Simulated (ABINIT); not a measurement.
Write the native input for ABINIT 10.8.3 (patched build) that does the following.

```
Task                : single point
Functional          : PBE
Potentials or basis : JTH PAW PBE v2.0
Cutoff              : 544 eV
k mesh              : 10 × 10 × 6
Occupations         : fermi-dirac, width 0.05 eV
Spin                : no spin polarisation
Fine-grid cutoff    : 1088.46 eV
```

Crystal: AgAu.

```xyz
2
Lattice="2.9352 0.0000 0.0000 -1.4676 2.5419 0.0000 0.0000 0.0000 4.6969" Properties=species:S:1:pos:R:3 pbc="T T T"
Au    1.4740    0.8076   -0.0127
Ag    0.0365    0.0401    2.3651
```

The cell comes from a database or a generator and needn't be the stable form of this composition.

The cell isn't the ideal one: atoms moved at random, drawn with an rms of 0.05 Å.

These files were run (other wordings do the same):

run.abi

```
# Pseudopotentials
pp_dirpath "./"
pseudos "Au.GGA_PBE-JTH.xml, Ag.GGA_PBE-JTH.xml"

# Structure
acell 3*1.0 Angstrom
rprim
     2.9351665953     0.0000000000     0.0000000000
    -1.4675832977     2.5419288359     0.0000000000
     0.0000000000     0.0000000000     4.6969050500
ntypat 2
znucl 79 47
natom 2
typat 1 2
xred
     0.6610280000     0.3176970000    -0.0027060000
     0.0203060000     0.0157630000     0.5035370000
chkprim 0
chksymtnons 0
tolsym 1.0e-6

# Plane-wave basis
ecut 20.0
pawecutdg 40.0
pawxcdev 0

# k points
kptopt 1
ngkpt 10 10 6
nshiftk 1
shiftk 0.0 0.0 0.0

# Exchange and correlation
ixc 11

# Bands and occupations
nband 15
occopt 3
tsmear 0.00183747

# SCF cycle
nstep 100
tolvrs 1.0e-9

# Output
iomode 3
prtwf 0
prtden 0
prteig 0
prtebands 0
enunit 1
```

Potentials or basis: JTH PAW PBE v2.0.

Launch:

```bash
$ abinit run.abi > log 2>&1
```

It gave:

* Pressure: 3.1 GPa
* Largest force: 0.232 eV/Å
* Band gap on the k mesh: none (metal or under the smearing width)
* Valence electrons inside the program's atomic spheres: Au 9.46; Ag 9.80

It took 5.6 min on 1 thread of Arm Neoverse V1 (shared host), peak memory 0.25 GiB.
